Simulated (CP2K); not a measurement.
# HBr (hydrogen bromide) at PM6

What is the vertical ionisation energy of HBr (hydrogen bromide) at PM6? 

The calculation is run with CP2K 2026.2.

17 further runs of the same task are left out: 13 that didn't finish, 4 set aside as unsound or not needed.

**Measured values to compare with.**

From NIST CCCBDB, for the gas: dipole moment 0.83 D.

The runs below are set against these values where they give the same quantity.

## 1. The molecule

HBr: 2 atoms, total charge 0, spin state singlet. SMILES: `Br`. Geometry: relaxed at PBE0-D4/def2-TZVP.

Bond lengths: Br1–H2 1.420 Å.

## 2. A single-point energy at PM6

Contents of molecule.inp:

```
&GLOBAL
  PROJECT molecule
  RUN_TYPE ENERGY
  PRINT_LEVEL MEDIUM
&END GLOBAL
&FORCE_EVAL
  METHOD QS
  &DFT
    ! Quickstep
    &QS
      METHOD PM6
      EPS_DEFAULT 1.0E-10
      &SE
        &COULOMB
          CUTOFF [angstrom] 50
          RC_RANGE [angstrom] 0
        &END COULOMB
        &EXCHANGE
          CUTOFF [angstrom] 50
          RC_RANGE [angstrom] 0
        &END EXCHANGE
      &END SE
    &END QS
    ! cluster boundary conditions
    &POISSON
      PERIODIC NONE
      POISSON_SOLVER ANALYTIC
    &END POISSON
    &SCF
      SCF_GUESS ATOMIC
      EPS_SCF 1.0E-06
      MAX_SCF 100
      &DIAGONALIZATION
        ALGORITHM STANDARD
      &END DIAGONALIZATION
      &MIXING
        METHOD DIRECT_P_MIXING
        ALPHA 0.4
      &END MIXING
    &END SCF
    ! extra output
    &PRINT
      &MOMENTS
        PERIODIC F
        REFERENCE COM
        MAX_MOMENT 1
      &END MOMENTS
      &MO ON
        ENERGIES T
        OCCUPATION_NUMBERS T
        NDIGITS 6
        &EACH
          QS_SCF 0
        &END EACH
        ADD_LAST NUMERIC
      &END MO
      &HIRSHFELD OFF
      &END HIRSHFELD
    &END PRINT
  &END DFT
  &SUBSYS
    &CELL
      ABC 11.2 10.4 10.6
      PERIODIC NONE
    &END CELL
    &COORD
      Br    -0.603220     0.217960    -0.305050
      H      0.603220    -0.217960     0.305050
    &END COORD
    &TOPOLOGY
      &CENTER_COORDINATES
      &END CENTER_COORDINATES
    &END TOPOLOGY
  &END SUBSYS
&END FORCE_EVAL
```

On the command line:

```
$ OMP_NUM_THREADS=1 cp2k.psmp -i molecule.inp > molecule.out 2>&1
```

Output:

```text
CP2K| version string:                                       CP2K version 2026.2
[...]
 GLOBAL| Method name                                                        CP2K
[...]
 GLOBAL| Run type                                                         ENERGY
[...]
                             - Atoms:                                          2
[...]
                             - Spherical basis functions:                     10
[...]
 Number of electrons:                                                          8
[...]
     1 P_Mix/Diag. 0.40E+00    0.0     0.75544966        -8.2072217650 -8.21E+00
[...]
    12 DIIS/Diag.  0.17E-06    0.0     0.00000033        -8.9043190147 -2.68E-11
  *** SCF run converged in    12 steps ***
  Core-core repulsion energy [eV]:                             53.59222088834162
  Core Hamiltonian energy [eV]:                              -371.81510560603982
  Two-electron integral energy [eV]:                          151.84808405483776
  Electronic energy [eV]:                                    -295.89106357862096
  Total energy [eV]:                                         -242.29884269027937
  Atomic reference energy [eV]:                               241.62677743556253
  Heat of formation [kcal/mol]:                               -15.49819418047438
[...]
 SE_DIPOLE| Moment [Debye]         -0.92338780       0.33364544      -0.46695973
 SE_DIPOLE| Derivative [a.u.]       0.00000000       0.00000000       0.00000000
 ENERGY| Total FORCE_EVAL ( QS ) energy [hartree]             -8.904319014701636
[...]
```

It took 0.22 s on 1 thread of Arm Neoverse V2, shared host.

## 3. The doublet cation at the same level

Contents of qs.inp:

```
&GLOBAL
  PROJECT_NAME qs
  RUN_TYPE ENERGY
  PRINT_LEVEL MEDIUM
&END GLOBAL

&FORCE_EVAL
  METHOD Quickstep
  &DFT
    CHARGE 1
    MULTIPLICITY 2
    LSD T
    &QS
      METHOD PM6
      EPS_DEFAULT 1.0E-10
      &SE
        &COULOMB
          CUTOFF [angstrom] 50
          RC_RANGE [angstrom] 0
        &END COULOMB
        &EXCHANGE
          CUTOFF [angstrom] 50
          RC_RANGE [angstrom] 0
        &END EXCHANGE
      &END SE
    &END QS
    &POISSON
      PERIODIC NONE
      POISSON_SOLVER ANALYTIC
    &END POISSON
    &SCF
      SCF_GUESS ATOMIC
      EPS_SCF 1.0E-06
      MAX_SCF 100
      &DIAGONALIZATION
        ALGORITHM STANDARD
      &END DIAGONALIZATION
      &MIXING
        METHOD DIRECT_P_MIXING
        ALPHA 0.4
      &END MIXING
    &END SCF
    &PRINT
      &MOMENTS
        PERIODIC F
        REFERENCE COM
        MAX_MOMENT 1
      &END MOMENTS
      &MO ON
        ENERGIES T
        OCCUPATION_NUMBERS T
        NDIGITS 6
        &EACH
          QS_SCF 0
        &END EACH
        ADD_LAST NUMERIC
      &END MO
      &HIRSHFELD OFF
      &END HIRSHFELD
    &END PRINT
  &END DFT
  &SUBSYS
    &CELL
      ABC [angstrom] 11.2 10.4 10.6
      PERIODIC NONE
    &END CELL
    &COORD
      Br    -0.603220     0.217960    -0.305050
      H      0.603220    -0.217960     0.305050
    &END COORD
    &TOPOLOGY
      &CENTER_COORDINATES
      &END CENTER_COORDINATES
    &END TOPOLOGY
  &END SUBSYS
&END FORCE_EVAL
```

On the command line:

```
$ OMP_NUM_THREADS=1 cp2k.psmp qs.inp > qs.out
```

Output:

```text
CP2K| version string:                                       CP2K version 2026.2
[...]
 GLOBAL| Method name                                                        CP2K
[...]
 GLOBAL| Run type                                                         ENERGY
[...]
                             - Atoms:                                          2
[...]
                             - Spherical basis functions:                     10
[...]
 Number of electrons:                                                          4
[...]
     1 P_Mix/Diag. 0.40E+00    0.0     0.45985120        -9.8373132887 -9.84E+00
[...]
    14 DIIS/Diag.  0.23E-06    0.0     0.00000046        -8.5013200033 -4.10E-12
  *** SCF run converged in    14 steps ***
  Core-core repulsion energy [eV]:                             53.59222088834162
  Core Hamiltonian energy [eV]:                              -325.55929405419363
  Two-electron integral energy [eV]:                           81.26878253709522
  Electronic energy [eV]:                                    -284.92490278564600
  Total energy [eV]:                                         -231.33268189730438
  Atomic reference energy [eV]:                               241.62677743556253
  Heat of formation [kcal/mol]:                               237.38750135430763
[...]
 SE_DIPOLE| Moment [Debye]         -1.44089973       0.52063676      -0.72866693
 SE_DIPOLE| Derivative [a.u.]       0.00000000       0.00000000       0.00000000
 ENERGY| Total FORCE_EVAL ( QS ) energy [hartree]             -8.501320003303221
[...]
```

Run time: 0.22 s. Hardware: 1 thread of Arm Neoverse V2, shared host.

## 4. Summary of results

Level: PM6.

| quantity | value |
| --- | --- |
| singlet HBr: total energy | -8.90432 Eh |
| singlet HBr: dipole moment | 1.09 D |
| singlet HBr: HOMO energy | -11.15 eV |
| singlet HBr: heat of formation | -15.5 kcal/mol |
| doublet cation: total energy | -8.50132 Eh |
| doublet cation: HOMO energy (highest over α and β) | -18.62 eV |
| doublet cation: heat of formation | 237.4 kcal/mol |
| vertical ionisation energy (to the doublet cation) | 10.966 eV |

The vertical ionisation energy comes to 10.97 eV (253 kcal/mol). The measured dipole moment is 0.83 D (NIST CCCBDB); the computed value is 0.26 D (31 %) too high.
